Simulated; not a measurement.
**GaN2 (sextet): correlated methods under varied settings**

Aim: run GaN2 (sextet) at one geometry under a spread of methods and options, and see what each costs and gives.

Method: the settings change from run to run; program: unnamed code, Gaussian basis.

44 further runs of the same task are left out: 16 for a known fault of the program, 12 that didn't finish, 16 set aside as unsound or not needed.

## 1. The system

The geometry is a PBE0/def2-TZVP stationary point (not a proven minimum) of the parent state, kept for this charge and spin. No spin-orbit coupling is included. The filled d shell of Ga may be among the frozen orbitals whatever the setting's name suggests; the logs give the count.

3 atoms, charge 0, spin multiplicity 6.

Atoms are counted from 1 here; the program's logs count them from 0.

Bond lengths: N1–Ga2 1.807 Å, Ga2–N3 1.807 Å. Angles: N1–Ga2–N3 180.0°.

## 2. HF/cc-pVDZ

Contents of in.yaml:

```yaml
crystal:
  periodic: [false, false, false]
  atoms:
    - {symbol: N, position_ang: [0.000000, 0.000000, 1.806600]}
    - {symbol: Ga, position_ang: [0.000000, 0.000000, 0.000000]}
    - {symbol: N, position_ang: [0.000000, 0.000000, -1.806600]}
basis:
  gaussian: {orbitals: cc-pVDZ}
magnetization: {spin_polarized: false, initial_magnetization: 5}
hamiltonian: {xc: hf}
accuracy: high
output: {forces: true, orbitals: {seedname: orbitals}}
```

Started as:

```sh
$ dft run in.yaml --threads 1 --pin off --events-out ev --progress --plain --max-ram 2393MiB
```

What it wrote:

```text
Functional definition: HF
  name "HF"
  cite "Fock, Z. Phys. 61, 126 (1930) doi:10.1007/BF01340294"
  parent pbe
  exchange = exact_x
  correlation = 0
1110 factors; integrals over basis functions are off by at most 4.7e-9 eV
mean field evaluation 1: about -55289.7812 eV, gradient 1.0e1 eV
mean field evaluation 2: about -55289.7983 eV, gradient 1.0e1 eV
mean field evaluation 4: about -55290.3330 eV, gradient 8.1e-1 eV
mean field evaluation 8: about -55290.3370 eV, gradient 4.3e-4 eV
mean field evaluation 16: about -55290.1559 eV, gradient 2.6e0 eV
mean field evaluation 32: about -55288.9443 eV, gradient 7.9e0 eV
mean field evaluation 64: about -55289.3571 eV, gradient 5.7e-6 eV
mean field -55290.33703901 eV, -2031.8824090472 hartree, gradient 1.1e-8 eV, S^2 8.750000; 3 other end points of the search recorded, 0 dependent functions left out
the calculation of the forces begins
reference -55290.33703901 eV, -2031.8824090472 hartree; 25, 20 occupied and 30, 35 virtual orbitals, 1110 factors
Total energy: -55290.33703901 eV, -2031.8824090472 hartree
Atom 0 at     0.000000     0.000000     1.806600 Å, force    -0.000000     0.000000     4.447515 eV/Å
Atom 1 at     0.000000     0.000000     0.000000 Å, force     0.000000     0.000000    -0.000000 eV/Å
Atom 2 at     0.000000     0.000000    -1.806600 Å, force     0.000000    -0.000000    -4.447515 eV/Å
Dipole moment:     0.000000    -0.000000     0.000000 e Å
```

It took 3.8 s on 1 thread of Arm Neoverse V1, shared host.

## 3. HF/6-31G*

in.yaml: that of step 2 with these lines changed.

```diff
@@ -7,6 +7,6 @@
 basis:
-  gaussian: {orbitals: cc-pVDZ}
+  gaussian: {orbitals: "6-31G*"}
 magnetization: {spin_polarized: false, initial_magnetization: 5}
 hamiltonian: {xc: hf}
-accuracy: high
+scf: {lower_state_search: full}
 output: {forces: true, orbitals: {seedname: orbitals}}
```

The command is unchanged.

What it wrote (excerpt; [...] marks lines left out):

```text
Functional definition: HF
  name "HF"
  cite "Fock, Z. Phys. 61, 126 (1930) doi:10.1007/BF01340294"
  parent pbe
[...]
581 factors; integrals over basis functions are off by at most 7.8e-4 eV
[...]
mean field -55283.36183328 eV, -2031.6260749646 hartree, gradient 1.8e-6 eV, S^2 8.750000; 5 other end points of the search recorded, 0 dependent functions left out
[...]
reference -55283.36183328 eV, -2031.6260749646 hartree; 25, 20 occupied and 40, 45 virtual orbitals, 581 factors
Total energy: -55283.36183328 eV, -2031.6260749646 hartree
Atom 0 at     0.000000     0.000000     1.806600 Å, force    -0.000000     0.000000     4.301852 eV/Å
Atom 1 at     0.000000     0.000000     0.000000 Å, force     0.000000    -0.000000    -0.000000 eV/Å
Atom 2 at     0.000000     0.000000    -1.806600 Å, force    -0.000000     0.000000    -4.301852 eV/Å
Dipole moment:    -0.000000    -0.000000    -0.000000 e Å
```

It took 5.5 s on 1 thread of Arm Neoverse V1, shared host.

## 4. MRCISD+Q(relaxed)(5,6)/STO-3G

Contents of in.yaml:

```yaml
crystal:
  periodic: [false, false, false]
  atoms:
    - {symbol: N, position_ang: [0.000000, 0.000000, 1.806600]}
    - {symbol: Ga, position_ang: [0.000000, 0.000000, 0.000000]}
    - {symbol: N, position_ang: [0.000000, 0.000000, -1.806600]}
basis:
  gaussian: {orbitals: STO-3G, fitting: {mean_field: def2-universal-jkfit}, point_charges: [{charge: -0.50, position_ang: [3.804, 0.942, 0.949]}]}
magnetization: {spin_polarized: false, initial_magnetization: 5}
correlation: {method: fic_mrcisd_q_relaxed, electrons: outside_noble_gas, active_space: {window: {electrons: 5, orbitals: 6}}}
scf: {lower_state_search: light}
```

Same command.

What it wrote (excerpt; [...] marks lines left out):

```text
Functional definition: HF
  name "HF"
  cite "Fock, Z. Phys. 61, 126 (1930) doi:10.1007/BF01340294"
  parent pbe
[...]
420 factors; integrals over basis functions are off by at most 1.6e-2 eV
[...]
mean field -54646.86272372 eV, -2008.2351641227 hartree, gradient 5.1e-7 eV, S^2 8.750000; 25 other end points of the search recorded, 0 dependent functions left out
reference -54646.86272372 eV, -2008.2351641227 hartree; 25, 20 occupied and 3, 8 virtual orbitals, 420 factors
state -54646.86272372 eV, -2008.2351641227 hartree
contracted CI cycle   1: correlation 0.00000000 eV, 0.0000000000 hartree, residual 8.31e0 eV
contracted CI cycle   2: correlation -2.15251190 eV, -0.0791033531 hartree, residual 2.77e0 eV
contracted CI cycle   3: correlation -2.51915484 eV, -0.0925772328 hartree, residual 1.55e0 eV
contracted CI cycle   4: correlation -2.63802697 eV, -0.0969457031 hartree, residual 8.04e-1 eV
[...]
contracted CI cycle   7: correlation -1.51102702 eV, -0.0555292189 hartree, residual 4.17e-2 eV
contracted CI cycle   8: correlation -1.51108026 eV, -0.0555311754 hartree, residual 1.61e-2 eV
contracted CI cycle   9: correlation -1.51108926 eV, -0.0555315062 hartree, residual 9.84e-3 eV
contracted CI cycle  10: correlation -1.51109334 eV, -0.0555316560 hartree, residual 5.49e-3 eV
contracted CI cycle  11: correlation -1.51109480 eV, -0.0555317098 hartree, residual 3.28e-3 eV
contracted CI cycle  12: correlation -1.51109532 eV, -0.0555317289 hartree, residual 2.01e-3 eV
contracted CI cycle  13: correlation -1.51109549 eV, -0.0555317350 hartree, residual 8.99e-4 eV
state -54645.91784195 eV, -2008.2004403581 hartree; corrected -54647.54912137 eV, -2008.2603887711 hartree
state -54646.86272372 eV, -2008.2351641227 hartree; corrected -54650.06866605 eV, -2008.3529803304 hartree
WARN: 1 active orbitals are nearly empty or full. The corrections depend on them more than the energy does, and are more stable in an active space without them
Total energy: -54650.06866605 eV, -2008.3529803304 hartree
```

Wall time 13 s (1 thread of Arm Neoverse V1, shared host).

From the report: 6 determinants; active occupations 1.00, 1.00, 1.00, 1.00, 1.00, 0.00. The report marks this result as in doubt.

## 5. CASSCF(9,9)/STO-3G

Contents of in.yaml:

```yaml
crystal:
  periodic: [false, false, false]
  atoms:
    - {symbol: N, position_ang: [0.000000, 0.000000, 1.806600]}
    - {symbol: Ga, position_ang: [0.000000, 0.000000, 0.000000]}
    - {symbol: N, position_ang: [0.000000, 0.000000, -1.806600]}
basis:
  gaussian: {orbitals: STO-3G, fitting: {mean_field: def2-universal-jkfit}}
magnetization: {spin_polarized: false, initial_magnetization: 5}
correlation: {active_space: {window: {electrons: 9, orbitals: 9}}}
scf: {lower_state_search: off}
```

Launched as before.

What it wrote:

```text
Functional definition: HF
  name "HF"
  cite "Fock, Z. Phys. 61, 126 (1930) doi:10.1007/BF01340294"
  parent pbe
  exchange = exact_x
  correlation = 0
these checks for a lower state are left out or cut short: stability, starts, cluster_reference, orbital_swaps, neighbouring_geometries, increment
420 factors; integrals over basis functions are off by at most 1.6e-2 eV
mean field evaluation 1: about -54483.7250 eV, gradient 1.7e2 eV
mean field evaluation 2: about -54558.7274 eV, gradient 8.9e1 eV
mean field evaluation 4: about -54643.4067 eV, gradient 6.3e0 eV
mean field evaluation 8: about -54644.2495 eV, gradient 1.5e-1 eV
mean field -54644.24977309 eV, -2008.1391399583 hartree, gradient 2.1e-6 eV, S^2 8.750000; 0 other end points of the search recorded, 0 dependent functions left out
reference -54644.24977309 eV, -2008.1391399583 hartree; 25, 20 occupied and 3, 8 virtual orbitals, 420 factors
state -54650.24506696 eV, -2008.3594629442 hartree
Total energy: -54650.24506696 eV, -2008.3594629442 hartree
Checks for a lower state left out: stability, starts, cluster_reference, orbital_swaps, neighbouring_geometries, increment
```

Wall time 1.8 s (1 thread of Arm Neoverse V1, shared host).

From the report: 1,296 determinants; active occupations 1.82, 1.41, 1.41, 1.00, 1.00, 1.00, 0.59, 0.59, 0.18.

## 6. CCSD on ROHF/def2-SVP

Contents of in.yaml:

```yaml
crystal:
  periodic: [false, false, false]
  atoms:
    - {symbol: N, position_ang: [0.000000, 0.000000, 1.806600]}
    - {symbol: Ga, position_ang: [0.000000, 0.000000, 0.000000]}
    - {symbol: N, position_ang: [0.000000, 0.000000, -1.806600]}
basis:
  gaussian: {orbitals: def2-SVP}
magnetization: {spin_polarized: false, initial_magnetization: 5}
correlation: {method: ccsd, electrons: outside_noble_gas, diis_vectors: 1}
scf: {lower_state_search: off}
output: {forces: true}
```

Launched as before.

What it wrote (excerpt; [...] marks lines left out):

```text
Functional definition: HF
  name "HF"
  cite "Fock, Z. Phys. 61, 126 (1930) doi:10.1007/BF01340294"
  parent pbe
[...]
599 factors; integrals over basis functions are off by at most 9.7e-4 eV
[...]
mean field -55281.67185316 eV, -2031.5639693408 hartree, gradient 2.4e-6 eV, S^2 8.750000; 0 other end points of the search recorded, 0 dependent functions left out
16 core orbitals not correlated: weight in the atoms' cores, before any rotation towards them, 0.862 or more for the frozen orbitals, at most 0.134 for the correlated occupied ones
reference -55281.67185316 eV, -2031.5639693408 hartree; 9, 4 occupied and 35, 40 virtual orbitals, 599 factors
second order -6.56788986 eV of doubles, -0.24453366 eV of singles
cycle   1  -7.50066942 eV  change   -6.8e-1 eV  update   7.7e-2
[...]
cycle  28  -7.81428238 eV  change   -8.0e-8 eV  update   1.2e-7
[...]
Total energy: -55289.48613555 eV, -2031.8511389216 hartree
Atom 0 at     0.000000     0.000000     1.806600 Å, force    -0.000000    -0.000000     4.553824 eV/Å
Atom 1 at     0.000000     0.000000     0.000000 Å, force    -0.000000    -0.000000    -0.000001 eV/Å
Atom 2 at     0.000000     0.000000    -1.806600 Å, force     0.000000     0.000000    -4.553823 eV/Å
Dipole moment:     0.000000     0.000000     0.000000 e Å
Checks for a lower state left out: starts, cluster_reference, orbital_swaps, neighbouring_geometries, increment
```

Wall time 6.5 s (1 thread of Arm Neoverse V1, shared host).

From the report: correlation -7.8143 eV; T1 0.026; largest double amplitude 0.07.

## 7. CCSD(T) on ROHF/def2-SVP

in.yaml: that of step 6 with these lines changed.

```diff
@@ -9,4 +9,3 @@
 magnetization: {spin_polarized: false, initial_magnetization: 5}
-correlation: {method: ccsd, electrons: outside_noble_gas, diis_vectors: 1}
-scf: {lower_state_search: off}
-output: {forces: true}
+correlation: {method: ccsd_t, electrons: outside_noble_gas}
+accuracy: high
```

Launched as before.

What it wrote (excerpt; [...] marks lines left out):

```text
Functional definition: HF
  name "HF"
  cite "Fock, Z. Phys. 61, 126 (1930) doi:10.1007/BF01340294"
  parent pbe
[...]
1136 factors; integrals over basis functions are off by at most 9.9e-9 eV
[...]
mean field -55281.67217975 eV, -2031.5639813425 hartree, gradient 3.1e-8 eV, S^2 8.750000; 12 other end points of the search recorded, 0 dependent functions left out
[...]
determinant -55281.67217975 eV, -2031.5639813425 hartree, with singles and doubles -55289.48481132 eV, -2031.8510902573 hartree
determinant -55280.64619637 eV, -2031.5262771489 hartree, with singles and doubles -55288.29522408 eV, -2031.8073737323 hartree
determinant -55278.25917992 eV, -2031.4385559121 hartree, with singles and doubles -55288.14207597 eV, -2031.8017456431 hartree
16 core orbitals not correlated: weight in the atoms' cores, before any rotation towards them, 0.862 or more for the frozen orbitals, at most 0.134 for the correlated occupied ones
reference -55281.67217975 eV, -2031.5639813425 hartree; 9, 4 occupied and 35, 40 virtual orbitals, 1136 factors
second order -6.56790102 eV of doubles, -0.24453353 eV of singles
cycle   1  -7.81363265 eV  change   -1.0e-3 eV  update   1.2e-3
[...]
cycle  20  -7.81429283 eV  change  -1.2e-10 eV  update   1.5e-9
perturbative correction -0.21446569 eV, -0.0078814688 hartree
Total energy: -55289.70093827 eV, -2031.8590327763 hartree
```

Wall time 13 s (1 thread of Arm Neoverse V1, shared host).

From the report: correlation -8.0288 eV; T1 0.026; largest double amplitude 0.07.

## 8. HF/6-31G*

in.yaml: that of step 7 with these lines changed.

```diff
@@ -7,5 +7,5 @@
 basis:
-  gaussian: {orbitals: def2-SVP}
+  gaussian: {orbitals: "6-31G*"}
 magnetization: {spin_polarized: false, initial_magnetization: 5}
-correlation: {method: ccsd_t, electrons: outside_noble_gas}
-accuracy: high
+hamiltonian: {xc: hf}
+output: {orbitals: {seedname: orbitals}}
```

Launched as before.

What it wrote:

```text
Functional definition: HF
  name "HF"
  cite "Fock, Z. Phys. 61, 126 (1930) doi:10.1007/BF01340294"
  parent pbe
  exchange = exact_x
  correlation = 0
581 factors; integrals over basis functions are off by at most 7.8e-4 eV
mean field evaluation 1: about -55282.7445 eV, gradient 1.1e1 eV
mean field evaluation 2: about -55282.7853 eV, gradient 1.1e1 eV
mean field evaluation 4: about -55283.3498 eV, gradient 2.5e0 eV
mean field evaluation 8: about -55283.3617 eV, gradient 1.1e-1 eV
mean field evaluation 16: about -55283.3618 eV, gradient 4.9e-6 eV
mean field evaluation 32: about -55283.3520 eV, gradient 2.0e-1 eV
mean field evaluation 64: about -55278.3179 eV, gradient 1.1e1 eV
mean field -55283.36183328 eV, -2031.6260749646 hartree, gradient 1.8e-6 eV, S^2 8.750000; 0 other end points of the search recorded, 0 dependent functions left out
reference -55283.36183328 eV, -2031.6260749646 hartree; 25, 20 occupied and 40, 45 virtual orbitals, 581 factors
Total energy: -55283.36183328 eV, -2031.6260749646 hartree
```

Run time: 1.7 s. Hardware: 1 thread of Arm Neoverse V1, shared host.

## 9. BCCD(T)/cc-pVDZ

in.yaml: that of step 8 with these lines changed.

```diff
@@ -7,5 +7,6 @@
 basis:
-  gaussian: {orbitals: "6-31G*"}
+  gaussian: {orbitals: cc-pVDZ}
 magnetization: {spin_polarized: false, initial_magnetization: 5}
-hamiltonian: {xc: hf}
-output: {orbitals: {seedname: orbitals}}
+hamiltonian: {xc: {name: B3LYP}}
+correlation: {method: bccd_t, electrons: outside_noble_gas}
+accuracy: high
```

The command is unchanged.

What it wrote (excerpt; [...] marks lines left out):

```text
Functional definition: B3LYP
  name "B3LYP"
  cite "Stephens, Devlin, Chabalowski & Frisch, J. Phys. Chem. 98, 11623 (1994) doi:10.1021/j100096a001"
  cite "Becke, Phys. Rev. A 38, 3098 (1988) doi:10.1103/PhysRevA.38.3098"
  cite "Lee, Yang & Parr, Phys. Rev. B 37, 785 (1988) doi:10.1103/PhysRevB.37.785"
  cite "Vosko, Wilk & Nusair, Can. J. Phys. 58, 1200 (1980) doi:10.1139/p80-159"
[...]
1110 factors; integrals over basis functions are off by at most 4.7e-9 eV
[...]
mean field -55348.96074868 eV, -2034.0367906411 hartree, gradient 1.9e-8 eV, S^2 8.750000; 6 other end points of the search recorded, 0 dependent functions left out
[...]
16 core orbitals not correlated: weight in the atoms' cores, before any rotation towards them, 0.877 or more for the frozen orbitals, at most 0.119 for the correlated occupied ones
reference -55289.70720942 eV, -2031.8592632367 hartree; 9, 4 occupied and 30, 35 virtual orbitals, 1110 factors
second order -6.93702134 eV of doubles, -0.53736898 eV of singles
cycle   1  -7.95722387 eV  change   -4.8e-1 eV  update   7.9e-2
[...]
cycle  24  -8.23368392 eV  change   6.3e-10 eV  update  8.6e-10
perturbative correction -0.21510089 eV, -0.0079048119 hartree
Total energy: -55298.15599423 eV, -2032.1697503517 hartree
```

Run time: 15 s. Hardware: 1 thread of Arm Neoverse V1, shared host.

From the report: correlation -8.4488 eV; largest double amplitude 0.07.

## 10. CCSD on ROHF/cc-pVDZ

in.yaml: that of step 9 with these lines changed.

```diff
@@ -9,4 +9,6 @@
 magnetization: {spin_polarized: false, initial_magnetization: 5}
-hamiltonian: {xc: {name: B3LYP}}
-correlation: {method: bccd_t, electrons: outside_noble_gas}
+hamiltonian: {pseudopotentials: {relativity: scalar}}
+correlation: {method: ccsd, electrons: valence, diis_vectors: 12}
 accuracy: high
+scf: {lower_state_search: light}
+output: {forces: true}
```

The command is unchanged.

What it wrote (excerpt; [...] marks lines left out):

```text
Functional definition: HF
  name "HF"
  cite "Fock, Z. Phys. 61, 126 (1930) doi:10.1007/BF01340294"
  parent pbe
[...]
1114 factors; integrals over basis functions are off by at most 4.7e-9 eV
[...]
mean field -55701.05731810 eV, -2046.9761009074 hartree, gradient 1.1e-8 eV, S^2 8.750000; 10 other end points of the search recorded, 0 dependent functions left out
[...]
determinant -55701.05731810 eV, -2046.9761009074 hartree, with singles and doubles -55709.48144429 eV, -2047.2856818351 hartree
determinant -55700.04863553 eV, -2046.9390325066 hartree, with singles and doubles -55708.34266016 eV, -2047.2438322899 hartree
determinant -55697.82021303 eV, -2046.8571394904 hartree, with singles and doubles -55708.18657918 eV, -2047.2380964197 hartree
11 core orbitals not correlated: weight in the atoms' cores, before any rotation towards them, 1.000 or more for the frozen orbitals, at most 0.000 for the correlated occupied ones
reference -55701.05731810 eV, -2046.9761009074 hartree; 14, 9 occupied and 30, 35 virtual orbitals, 1114 factors
second order -7.12031765 eV of doubles, -0.24892987 eV of singles
cycle   1  -8.42495853 eV  change   -8.3e-4 eV  update   1.2e-3
[...]
cycle  18  -8.42560323 eV  change   -1.2e-9 eV  update   1.5e-9
[...]
Total energy: -55709.48292132 eV, -2047.2857361149 hartree
Relativity: scalar
Atom 0 at     0.000000     0.000000     1.806600 Å, force     0.000000     0.000000     4.820140 eV/Å
Atom 1 at     0.000000     0.000000     0.000000 Å, force    -0.000000     0.000000     0.000000 eV/Å
Atom 2 at     0.000000     0.000000    -1.806600 Å, force     0.000000    -0.000000    -4.820140 eV/Å
Dipole moment:    -0.000000     0.000000     0.000000 e Å
```

It took 31 s on 1 thread of Arm Neoverse V1, shared host; peak memory 0.31 GiB.

From the report: correlation -8.4256 eV; T1 0.020; largest double amplitude 0.07.

## 11. All runs side by side

Where basis and cores are those of an earlier UCCSDT(Q)/cc-pVDZ run (-55298.4753 eV), and the state is the same kind, the miss against it is given. † marks a result that the program doubts.

| level | correlated | functions | energy (eV) | from UCCSDT(Q) (meV) | time |
| --- | --- | --- | --- | --- | --- |
| HF/cc-pVDZ |  | 55 | -55290.3370 | 8138.2 | 3.8 s |
| HF/6-31G* |  | 65 | -55283.3618 |  | 5.5 s |
| MRCISD+Q(relaxed)(5,6)/STO-3G (beside a point charge) † | outside noble gas | 28 | -54650.0687 |  | 13 s |
| CASSCF(9,9)/STO-3G |  | 28 | -54650.2451 |  | 1.8 s |
| CCSD on ROHF/def2-SVP | outside noble gas | 60 | -55289.4861 |  | 6.5 s |
| CCSD(T) on ROHF/def2-SVP | outside noble gas | 60 | -55289.7009 |  | 13 s |
| HF/6-31G* |  | 65 | -55283.3618 |  | 1.7 s |
| BCCD(T)/cc-pVDZ (on B3LYP orbitals) | outside noble gas | 55 | -55298.1560 | 319.3 | 15 s |
| CCSD on ROHF/cc-pVDZ (relativity set) | valence | 55 | -55709.4829 |  | 31 s |

## 12. Outcome

| quantity | value |
| --- | --- |
| runs | 9 |
| quickest | HF/6-31G*, 1.7 s |
| slowest | CCSD on ROHF/cc-pVDZ (relativity set), 31 s |

In words: Total energies in different bases, with other cores or another treatment of relativity can't be set against each other. CCSD on ROHF/cc-pVDZ (relativity set) took 18 times as long as HF/6-31G*; the jobs differ in more than the method. Hartree-Fock, CASSCF and CASCI lack dynamic correlation by design. Cores frozen from Kohn-Sham orbitals shift the total energy.
